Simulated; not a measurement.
# WN+ (quintet): correlated methods under varied settings

What do other methods and options give for WN+ (quintet) at this geometry, and how long do they take?

Method: the settings change from run to run; program: unnamed code, Gaussian basis.

20 further runs of the same task are left out: 6 that didn't finish, 14 set aside as unsound or not needed. Runs told in other sessions of the task aren't counted.

**1. The geometry**

The geometry is a PBE0/def2-TZVP stationary point (not a proven minimum) of the parent state, kept for this charge and spin. No spin-orbit coupling is included. Elements past krypton take def2 core potentials.

2 atoms, charge 1, spin multiplicity 5.

Atoms are counted from 1 here; the program's logs count them from 0.

Bond lengths: W1–N2 1.844 Å.

**2. HF (ROHF)/def2-SVP**

Contents of in.yaml:

```yaml
crystal:
  periodic: [false, false, false]
  atoms:
    - {symbol: W, position_ang: [0.000000, 0.000000, 0.000000]}
    - {symbol: N, position_ang: [0.000000, 0.000000, 1.843600]}
basis:
  gaussian: {orbitals: def2-SVP}
total_charge: 1
magnetization: {spin_polarized: false, initial_magnetization: 4}
hamiltonian: {xc: hf}
output: {orbitals: {seedname: orbitals}}
```

Command:

```bash
$ dft run in.yaml --threads 1 --pin off --events-out ev --progress --plain --max-ram 2393MiB
```

What it wrote:

```text
Functional definition: HF
  name "HF"
  cite "Fock, Z. Phys. 61, 126 (1930) doi:10.1007/BF01340294"
  parent pbe
  exchange = exact_x
  correlation = 0
457 factors; integrals over basis functions are off by at most 1.2e-3 eV
mean field evaluation 1: about -3267.5588 eV, gradient 5.1e1 eV
mean field evaluation 2: about -3267.5653 eV, gradient 5.1e1 eV
mean field evaluation 4: about -3272.2581 eV, gradient 3.1e1 eV
mean field evaluation 8: about -3275.3761 eV, gradient 4.8e-1 eV
mean field evaluation 16: about -3275.3840 eV, gradient 1.7e-5 eV
mean field evaluation 32: about -3274.1682 eV, gradient 2.1e-1 eV
mean field evaluation 64: about -3273.4197 eV, gradient 5.6e0 eV
mean field evaluation 96: about -3275.3766 eV, gradient 3.4e-1 eV
mean field evaluation 128: about -3275.3073 eV, gradient 6.4e-1 eV
mean field evaluation 160: about -3274.1980 eV, gradient 3.7e-1 eV
mean field evaluation 192: about -3273.3420 eV, gradient 8.2e-1 eV
mean field evaluation 224: about -3272.8490 eV, gradient 6.8e-1 eV
mean field evaluation 256: about -3275.0787 eV, gradient 9.3e0 eV
mean field evaluation 288: about -3274.1373 eV, gradient 3.1e-1 eV
mean field evaluation 320: about -3273.6075 eV, gradient 2.2e0 eV
mean field evaluation 352: about -3273.0757 eV, gradient 1.5e1 eV
mean field evaluation 384: about -3274.1809 eV, gradient 7.5e-1 eV
mean field -3275.38403087 eV, -120.3681429993 hartree, gradient 1.7e-5 eV, S^2 6.000000; 6 other end points of the search recorded, 0 dependent functions left out
reference -3275.38403087 eV, -120.3681429993 hartree; 12, 8 occupied and 34, 38 virtual orbitals, 457 factors
Total energy: -3275.38403087 eV, -120.3681429993 hartree
```

Wall time 2 s (1 thread of Arm Neoverse V1, shared host).

**3. CCSD(T)/def2-mTZVP**

Contents of in.yaml:

```yaml
crystal:
  periodic: [false, false, false]
  atoms:
    - {symbol: W, position_ang: [0.000000, 0.000000, 0.000000]}
    - {symbol: N, position_ang: [0.000000, 0.000000, 1.843600]}
basis:
  gaussian: {orbitals: def2-mTZVP}
total_charge: 1
magnetization: {spin_polarized: false, initial_magnetization: 4}
hamiltonian: {xc: {name: PBE0}}
correlation: {method: ccsd_t, electrons: outside_noble_gas}
```

The command is unchanged.

What it wrote, shortened:

```text
Functional definition: PBE0
  name "PBE0"
  cite "Adamo & Barone, J. Chem. Phys. 110, 6158 (1999) doi:10.1063/1.478522"
  cite "Perdew, Burke & Ernzerhof, Phys. Rev. Lett. 77, 3865 (1996) doi:10.1103/PhysRevLett.77.3865"
  parent pbe
[...]
563 factors; integrals over basis functions are off by at most 4.3e-4 eV
[...]
mean field -3300.10012370 eV, -121.2764426576 hartree, gradient 7.2e-6 eV, S^2 6.000000; 6 other end points of the search recorded, 0 dependent functions left out
unrestricted determinant -3277.81628872 eV, -120.4575268268 hartree, S^2 6.6709
5 core orbitals not correlated: weight in the atoms' cores, before any rotation towards them, 0.993 or more for the frozen orbitals, at most 0.006 for the correlated occupied ones
reference -3276.40666384 eV, -120.4057240680 hartree; 7, 3 occupied and 43, 47 virtual orbitals, 563 factors
second order -7.74236717 eV of doubles, -0.39518706 eV of singles
cycle   1  -6.08865795 eV  change     2.0e0 eV  update   2.4e-1
[...]
cycle  15  -7.09666877 eV  change   -3.9e-6 eV  update   5.5e-6
perturbative correction -0.56253986 eV, -0.0206729586 hartree
WARN: the results are in doubt because among natural orbitals full CI differs from the method by -0.093 eV
Total energy: -3284.06587247 eV, -120.6871947937 hartree
In doubt: among natural orbitals full CI differs from the method by -0.093 eV
```

Run time: 6 s. Hardware: 1 thread of Arm Neoverse V1, shared host.

From the report: correlation -7.6592 eV; T1 0.025; largest double amplitude 0.09. The orbitals are Kohn-Sham ones, so correlation energy and T1 don't compare with those on Hartree-Fock orbitals. Mind the lines of doubt at the end of the log.

**4. CCSD(T) on ROHF/def2-SVP**

Contents of in.yaml:

```yaml
crystal:
  periodic: [false, false, false]
  atoms:
    - {symbol: W, position_ang: [0.000000, 0.000000, 0.000000]}
    - {symbol: N, position_ang: [0.000000, 0.000000, 1.843600]}
basis:
  gaussian: {orbitals: def2-SVP}
total_charge: 1
magnetization: {spin_polarized: false, initial_magnetization: 4}
correlation: {method: ccsd_t, electrons: valence}
```

The command is unchanged.

What it wrote, shortened:

```text
Functional definition: HF
  name "HF"
  cite "Fock, Z. Phys. 61, 126 (1930) doi:10.1007/BF01340294"
  parent pbe
[...]
457 factors; integrals over basis functions are off by at most 1.2e-3 eV
[...]
mean field -3275.38403087 eV, -120.3681429993 hartree, gradient 3.8e-6 eV, S^2 6.000000; 29 other end points of the search recorded, 0 dependent functions left out
[...]
determinant -3275.38403087 eV, -120.3681429993 hartree, with singles and doubles -3285.90397925 eV, -120.7547439717 hartree
determinant -3274.89250291 eV, -120.3500796801 hartree, with singles and doubles -3285.71738519 eV, -120.7478867664 hartree
determinant -3274.20694616 eV, -120.3248859340 hartree, with singles and doubles -3284.27573355 eV, -120.6949070459 hartree
determinant -3274.13922454 eV, -120.3223972105 hartree, with singles and doubles -3284.28173963 eV, -120.6951277654 hartree
[...]
determinant -3272.55548904 eV, -120.2641960046 hartree, with singles and doubles -3281.59965166 eV, -120.5965628506 hartree
determinant -3275.38403087 eV, -120.3681429993 hartree, with singles and doubles -3285.91423424 eV, -120.7551208355 hartree
determinant -3274.89250291 eV, -120.3500796801 hartree, with singles and doubles -3285.73310738 eV, -120.7484645464 hartree
unrestricted determinant -3276.35628848 eV, -120.4038728078 hartree, S^2 6.6691
1 core orbitals not correlated: weight in the atoms' cores, before any rotation towards them, 1.000 or more for the frozen orbitals, at most 0.000 for the correlated occupied ones
reference -3275.38403087 eV, -120.3681429993 hartree; 11, 7 occupied and 34, 38 virtual orbitals, 457 factors
second order -10.79497614 eV of doubles, -0.12557166 eV of singles
cycle   1  -10.53020157 eV  change    1.8e-6 eV  update   3.6e-6
perturbative correction -0.61870402 eV, -0.0227369532 hartree
Total energy: -3286.53293645 eV, -120.7778577226 hartree
```

Wall time 26 s (1 thread of Arm Neoverse V1, shared host).

From the report: correlation -11.1489 eV; T1 0.037; largest double amplitude 0.09.

**5. The runs in one table**

 † marks a result that the program doubts.

| level | correlated | functions | energy (eV) | time |
| --- | --- | --- | --- | --- |
| HF (ROHF)/def2-SVP |  | 46 | -3275.3840 | 2 s |
| CCSD(T)/def2-mTZVP (on PBE0 orbitals) † | outside noble gas | 55 | -3284.0659 | 6 s |
| CCSD(T) on ROHF/def2-SVP | valence | 46 | -3286.5329 | 26 s |

**6. Summary of results**

```
quantity                           value
    runs                               3
quickest         HF (ROHF)/def2-SVP, 2 s
 slowest  CCSD(T) on ROHF/def2-SVP, 26 s
```

In words: Total energies in different bases, with other cores or another treatment of relativity can't be set against each other. CCSD(T) on ROHF/def2-SVP took 13 times as long as HF (ROHF)/def2-SVP; the jobs differ in more than the method.
